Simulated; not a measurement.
# Ti4Ru: the effect of target pressure

The system is Ti4Ru.

```
Ru Ti
1.0
     0.00000    2.37271   11.05393
     1.55677    0.00000   11.05393
     1.55677    2.37271    0.00000
Ru Ti
1 4
Cartesian
  0.0000 0.0000 0.0000
  1.5568 2.3727 13.0521
  1.5568 2.3727 4.3536
  1.5568 2.3727 17.7543
  1.5568 2.3727 9.0557
```

The cell comes from a database or a generator and needn't be the stable form of this composition.

Alike in all runs:

```yaml
Program: an electronic-structure code
Task: relaxation of cell and atoms
Functional: PBEsol
Potentials_or_basis: built-in PAW
Cutoff: "420 eV (not typed: the program's choice for these potentials)"
k_mesh: 10 × 10 × 10
Occupations: fermi-dirac, width 0.05 eV
Spin: no spin polarisation
```

Each run relaxes the cell or the atoms first.

```tsv
target pressure	relaxed volume (Å³/atom)
0 GPa	15.75
2 GPa	?
5 GPa	15.22
10 GPa	14.76
20 GPa	14.00
30 GPa	13.38
```

Question: What does the run with target pressure 2 GPa give?

Answer: Relaxed volume 15.52 Å³/atom.

Worked out: In Murnaghan's law V^(-B') rises as a straight line in P. The other rows fit best with B' = 3.4, V0 = 15.75 Å³/atom and B0 = 138 GPa, which gives 15.53 Å³/atom at 2 GPa, against the run's 15.52.

Caveats: the plane-wave basis is chosen anew once the cell has moved, so the energies of steps on either side of that aren't comparable; the PAW data sets come from PBE, with cores solved anew for the run's functional, which leaves a small shift of forces and pressure; the volume moved by over 15 % (some runs).

Run times: 6 timed runs behind this (PBEsol cell relaxation; inputs of 5 atoms) needed 2 to 3.4 min of wall time each (median 2.4 min), on 2 threads of Arm Neoverse V1. Launch command: `dft run input.yaml --threads 2 --pin off --max-ram 5632MiB --backend cpu --events-out ev --progress --plain --runs-dir out`. The hosts were shared, and the program was a development build.
